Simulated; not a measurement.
**Searching the electronic states of CaTiN2**

How much does the result for CaTiN2 depend on the starting moments? The same cell is run from several starts. System: CaTiN2, the coordinates of a database entry, unrelaxed (space group Pmmn); the cell holds 8 atoms. Source: COD entry 4002732, which need not be the ambient phase.

Computed with an electronic-structure code (DFT PBE+U, PAW, plane waves, scalar-relativistic; U − J = 3 eV on Ti d, unless a step's input says otherwise).

### Step 1. The system as given

It takes space group Pmmn (No. 59, orthorhombic). Conventional cell: a = 3.613 Å, b = 3.937 Å, c = 7.542 Å, α = 90.00°, β = 90.00°, γ = 90.00°. Ca (site symmetry mm2) has 5 N at 2.37 to 2.67 Å as nearest neighbours. Around Ti (site symmetry mm2) lie 5 N at 1.89 to 2.02 Å. N (site symmetry mm2) has 4 Ti at 1.99 to 2.02 Å as nearest neighbours. N (site symmetry mm2) has 1 Ti at 1.89 Å and 5 Ca at 2.37 to 2.67 Å as nearest neighbours.

Coordinates:

```cif
data_structure
_symmetry_space_group_name_H-M 'Pmmn:1'
_symmetry_Int_Tables_number 59
_cell_length_a 3.6131
_cell_length_b 3.9365
_cell_length_c 7.5421
_cell_angle_alpha 90.000
_cell_angle_beta 90.000
_cell_angle_gamma 90.000
_cell_volume 107.27
loop_
_atom_site_label
_atom_site_type_symbol
_atom_site_symmetry_multiplicity
_atom_site_Wyckoff_symbol
_atom_site_fract_x
_atom_site_fract_y
_atom_site_fract_z
_atom_site_occupancy
Ca1 Ca 2 b 0.00000 0.50000 0.84900 1
Ti1 Ti 2 b 0.00000 0.50000 0.41400 1
N1 N 2 a 0.50000 0.50000 0.52550 1
N2 N 2 b 0.00000 0.50000 0.16320 1
```

Atoms are counted from 1 in the order of input.yaml (N8 and so on).

The first starts: parallel moments, plain SCF; opposed moments +-, plain SCF; no spin polarisation; spin on, no moments given (the program may seed its own), plain SCF. What is tried next depends on their ends.

“Plain SCF” means no search for lower states. 

Site moments are integrals over atomic spheres and don't add up to the total.

### Step 2. Parallel moments, plain SCF

File input.yaml:

```yaml
crystal:
  lattice:
    - [3.6131, 0.0, 0.0]
    - [0.0, 3.9365, 0.0]
    - [0.0, 0.0, 7.5421]
  atoms:
    - { symbol: Ca, position: [0.0, 0.5, 0.849] }
    - { symbol: Ca, position: [0.5, 0.0, 0.151] }
    - { symbol: Ti, position: [0.0, 0.5, 0.414], spin: 1.0 }
    - { symbol: Ti, position: [0.5, 0.0, 0.586], spin: 1.0 }
    - { symbol: "N", position: [0.5, 0.5, 0.5255] }
    - { symbol: "N", position: [0.0, 0.0, 0.4745] }
    - { symbol: "N", position: [0.0, 0.5, 0.1632] }
    - { symbol: "N", position: [0.5, 0.0, 0.8368] }
magnetization:
  spin_polarized: true
hamiltonian:
  xc: pbe
  pseudopotentials: { kind: paw }
  hubbard: { sites: [{ species: Ti, l: d, u_eff: 3.0 }] }
basis:
  ecutwfc: 420
kpoints:
  mp_grid: { grid: [5, 5, 3] }
scf:
  occupations: { method: fermi_dirac, width: 0.1 }
  lower_state_search: "off"
output:
  forces: true
  stress: true
```

The program printed, shortened:

```text
Ca: projections on atomic orbitals take those of the free atom [Ne] 3s2 3p6 4s2, of charge +0.00 (hamiltonian.pseudopotentials.projection_atoms); the dataset's partial waves leave at most 2.9e-7 of an orbital's norm unspanned inside its sphere
Ti: projections on atomic orbitals take those of the free atom [Ne] 3s2 3p6 3d2 4s2, of charge +0.00 (hamiltonian.pseudopotentials.projection_atoms); the dataset's partial waves leave at most 4.1e-7 of an orbital's norm unspanned inside its sphere
N: projections on atomic orbitals take those of the free atom [He] 2s2 2p3, of charge +0.00 (hamiltonian.pseudopotentials.projection_atoms); the dataset's partial waves leave at most 9.3e-9 of an orbital's norm unspanned inside its sphere
[...]
Pseudopotentials: kind: paw
Pseudopotential: Ca, paw, valence charge 10, recommended cutoff 420 eV (normal), Ca.paw
Pseudopotential: Ti, paw, valence charge 12, recommended cutoff 420 eV (normal), Ti.paw
Pseudopotential: N, paw, valence charge 5, recommended cutoff 420 eV (normal), N.paw
Functional definition: PBE
[...]
Crystal: 8 atoms, lattice volume = 107.271 Å³
Basis set: ecut = 420 eV, 2097 PW (Γ), exchange–correlation on 50×54×108 points (8 copies of the dense FFT grid, shifted against one another)
Bands: 41, of which v1, the nominal top of the filled ones, is band 32 counted from 1 (31 counted from 0)
Symmetry: 8 space group operations
Space group: Pmmn (ITA 59), of the structure as read, at distance tolerance 4.8e-5 Å
[...]
SCF iter  17: F=-10174.464793 eV  HF=-10174.464793 eV  |F-HF|=6.91e-11  |Δ(HF+E_count)|=  2.31e-10  Δρ=1.51e-7 (↑1.51e-7 ↓1.46e-7)  dr2=8.57e-11  dr2_m=7.07e-12  M=-0.000 μB ∫|m|=0.000 μB  ethr=1.00e-12  ⟨swp⟩=1.0  Hψ=3841  notcnv=0
WARN: the starting moments were not kept: the SCF closed with an absolute magnetisation of 4.2e-6 μB, where they sum to 2 μB in size (2 sites). That is at most 0.1 of that sum. Measured as dr2_m measures the in/out step, that magnetisation stands 2.5e-12 eV from none, at or under the [...]
SCF converged after 17 iterations
Magnetization: -0.0000 μB (32.0000 up, 32.0000 down)
Absolute magnetization: 0.0000 μB (∫|ρ↑−ρ↓|, with the PAW one-centre terms)
Spin contamination: 0.0000 ħ² per cell (⟨S²⟩ above its minimum at these occupations)
[...]
Free energy (F): -10174.464793 eV
[...]
E sigma→0 (E₀):  -10174.464364 eV
Entropy (-TS):   -0.000859 eV (-0.107 meV/atom)
Fermi energy:    10.541615 eV
[...]
--- Forces (eV/Å), atoms counted from 1 ---
  atom   1  Ca     0.00000000     0.00000000     0.36136061
  atom   2  Ca     0.00000000     0.00000000    -0.36136061
  atom   3  Ti     0.00000000     0.00000000    -1.87790025
  atom   4  Ti     0.00000000     0.00000000     1.87790025
  atom   5  N      0.00000000     0.00000000     0.24424470
  atom   6  N      0.00000000     0.00000000    -0.24424470
  atom   7  N      0.00000000     0.00000000     0.76945598
  atom   8  N      0.00000000     0.00000000    -0.76945598
[...]
--- Stress (GPa, compression-positive) ---
        5.390175       0.000000       0.000000
        0.000000       2.871311       0.000000
        0.000000       0.000000      -0.199459
  P = ⅓ Tr σ = 2.6873 GPa (26.873 kbar)
Occupation matrices written to <dir>
```

Run time: 8.8 s. Hardware: 2 threads of an x86-64 CPU, shared host; peak memory 0.57 GiB.

Result: non-magnetic, a gap of 0.87 eV on the k-mesh.

### Step 3. Opposed moments +-, plain SCF

input.yaml: that of step 2 with these lines changed.

```diff
@@ -9,3 +9,3 @@
     - { symbol: Ti, position: [0.0, 0.5, 0.414], spin: 1.0 }
-    - { symbol: Ti, position: [0.5, 0.0, 0.586], spin: 1.0 }
+    - { symbol: Ti, position: [0.5, 0.0, 0.586], spin: -1.0 }
     - { symbol: "N", position: [0.5, 0.5, 0.5255] }
```

The program printed, shortened:

```text
[... 16 lines as in an earlier run ...]
Symmetry: 4 space group operations
Space group: Pmm2 (ITA 25), of the structure as read, at distance tolerance 4.8e-5 Å
Magnetic group: BNS 59.408 (UNI 506), of the structure as read, at distance tolerance 4.8e-5 Å
k-points: 18 of 75 (time reversal used)
[... 8 lines as in an earlier run ...]
Starting moments: Σ|m| = 2 μB on 2 of 8 sites
Starting magnetic order: antiferromagnet; an inversion exchanges its spin sublattices: spin-degenerate at every k-point
[... 2 lines as in an earlier run ...]
SCF iter   1: F=—  HF=-10177.862861 eV  |F-HF|=—  |Δ(HF+E_count)|=         —  Δρ=5.97e-2 (↑5.97e-2 ↓5.97e-2)  dr2=1.93e1  dr2_m=1.05e0  M=-0.000 μB ∫|m|=0.452 μB  β_m=0.30  ethr=3.10e-3  ⟨swp⟩=11.9  Hψ=8706  notcnv=0
[...]
[... 1 line as in an earlier run ...]
[...]
spin-set hold released at iteration 7 (site moments contracting): the magnetisation degrees of freedom join the quasi-Newton model from the next iteration; the mixer history was flushed
[...]
SCF iter  18: F=-10174.464793 eV  HF=-10174.464793 eV  |F-HF|=9.09e-12  |Δ(HF+E_count)|=  4.07e-10  Δρ=1.07e-7 (↑7.27e-8 ↓1.07e-7)  dr2=3.35e-11  dr2_m=2.76e-12  M=0.000 μB ∫|m|=0.000 μB  ethr=1.00e-12  ⟨swp⟩=1.0  Hψ=3564  notcnv=0
WARN: the starting moments were not kept: the SCF closed with an absolute magnetisation of 3.3e-6 μB, where they sum to 2 μB in size (2 sites). That is at most 0.1 of that sum. Measured as dr2_m measures the in/out step, that magnetisation stands 9.4e-13 eV from none, at or under the [...]
SCF converged after 18 iterations
Magnetization: 0.0000 μB (32.0000 up, 32.0000 down)
Absolute magnetization: 0.0000 μB (∫|ρ↑−ρ↓|, with the PAW one-centre terms)
Spin contamination: 0.0000 ħ² per cell (⟨S²⟩ above its minimum at these occupations)
[...]
Free energy (F): -10174.464793 eV
[...]
E sigma→0 (E₀):  -10174.464364 eV
Entropy (-TS):   -0.000859 eV (-0.107 meV/atom)
Fermi energy:    10.541616 eV
[... 32 lines left out: energy terms, forces, stress ...]
Occupation matrices written to <dir>
```

Run time: 14 s. Hardware: 2 threads of an x86-64 CPU, shared host; peak memory 0.53 GiB.

Nothing new: the 18 iterations lead to the state found in step 2 (non-magnetic).

### Step 4. No spin polarisation

input.yaml: that of step 3 with these lines changed.

```diff
@@ -8,4 +8,4 @@
     - { symbol: Ca, position: [0.5, 0.0, 0.151] }
-    - { symbol: Ti, position: [0.0, 0.5, 0.414], spin: 1.0 }
-    - { symbol: Ti, position: [0.5, 0.0, 0.586], spin: -1.0 }
+    - { symbol: Ti, position: [0.0, 0.5, 0.414] }
+    - { symbol: Ti, position: [0.5, 0.0, 0.586] }
     - { symbol: "N", position: [0.5, 0.5, 0.5255] }
@@ -14,4 +14,2 @@
     - { symbol: "N", position: [0.5, 0.0, 0.8368] }
-magnetization:
-  spin_polarized: true
 hamiltonian:
```

The program printed, shortened:

```text
[... 15 lines as in an earlier run ...]
Bands: 40, of which v1, the nominal top of the filled ones, is band 32 counted from 1 (31 counted from 0)
[... 10 lines as in an earlier run ...]
[...]
[... 2 lines as in an earlier run ...]
SCF iter   1: F=—  HF=-10177.497897 eV  |F-HF|=—  |Δ(HF+E_count)|=         —  Δρ=9.83e-2  dr2=1.58e1  ethr=3.10e-3  ⟨swp⟩=9.9  Hψ=3864  notcnv=0
[...]
SCF iter  12: F=-10174.464793 eV  HF=-10174.464793 eV  |F-HF|=2.34e-8  |Δ(HF+E_count)|=   3.79e-8  Δρ=4.84e-6  dr2=4.11e-8  ethr=1.56e-10  ⟨swp⟩=4.0  Hψ=2263  notcnv=0
[...]
SCF converged after 12 iterations
Free energy (F): -10174.464793 eV
[...]
E sigma→0 (E₀):  -10174.464364 eV
Entropy (-TS):   -0.000859 eV (-0.107 meV/atom)
Fermi energy:    10.541569 eV
[... 32 lines left out: energy terms, forces, stress ...]
Occupation matrices written to <dir>
```

It took 3.5 s on 2 threads of an x86-64 CPU, shared host; peak memory 0.51 GiB.

Nothing new: the 12 iterations lead to the state found in step 2 (non-magnetic).

### Step 5. Spin on, no moments given (the program may seed its own), plain SCF

input.yaml: that of step 4 with these lines changed.

```diff
@@ -28 +28,3 @@
   stress: true
+magnetization:
+  spin_polarized: true
```

The program printed, shortened:

```text
[... 3 lines as in an earlier run ...]
band count auto-derived: 42 (N_el = 64.0; filled up to band 32; 40 by the electrons, moments and atoms)
[... 12 lines as in an earlier run ...]
Bands: 42, of which v1, the nominal top of the filled ones, is band 32 counted from 1 (31 counted from 0)
[... 13 lines as in an earlier run ...]
SCF iter   1: F=—  HF=-10178.433191 eV  |F-HF|=—  |Δ(HF+E_count)|=         —  Δρ=5.03e-2 (↑5.03e-2 ↓5.03e-2)  dr2=1.96e1  dr2_m=0.00e0  M=0.000 μB ∫|m|=0.000 μB  β_m=0.30  ethr=3.10e-3  ⟨swp⟩=11.7  Hψ=4386  notcnv=0
[...]
[... 1 line as in an earlier run ...]
[...]
SCF iter  14: F=-10174.464793 eV  HF=-10174.464793 eV  |F-HF|=6.63e-9  |Δ(HF+E_count)|=   3.64e-8  Δρ=2.14e-6 (↑2.14e-6 ↓2.14e-6)  dr2=2.09e-8  dr2_m=0.00e0  M=0.000 μB ∫|m|=0.000 μB  ethr=1.56e-10  ⟨swp⟩=3.8  Hψ=1969  notcnv=0
[...]
SCF converged after 14 iterations
Magnetization: 0.0000 μB (32.0000 up, 32.0000 down)
Absolute magnetization: 0.0000 μB (∫|ρ↑−ρ↓|)
Spin contamination: 0.0000 ħ² per cell (⟨S²⟩ above its minimum at these occupations)
Per-site moments (μB) at R_I (Å): [(0.0, 0.9775127257499998), (0.0, 0.9775127257500001), (0.0, 0.7802679554999999), (0.0, 0.7802679554999997), (0.0, 0.8219842658247436), (0.0, 0.8219842658247437), (0.0, 0.7802679554999999), (0.0, 0.7802679554999997)]
Free energy (F): -10174.464793 eV
[...]
E sigma→0 (E₀):  -10174.464364 eV
Entropy (-TS):   -0.000858 eV (-0.107 meV/atom)
Fermi energy:    10.541611 eV
[... 32 lines left out: energy terms, forces, stress ...]
Occupation matrices written to <dir>
```

Run time: 4.7 s. Hardware: 2 threads of an x86-64 CPU, shared host; peak memory 0.58 GiB.

Nothing new: the 14 iterations lead to the state found in step 2 (non-magnetic).

(Part 1 of 2 ends here.)
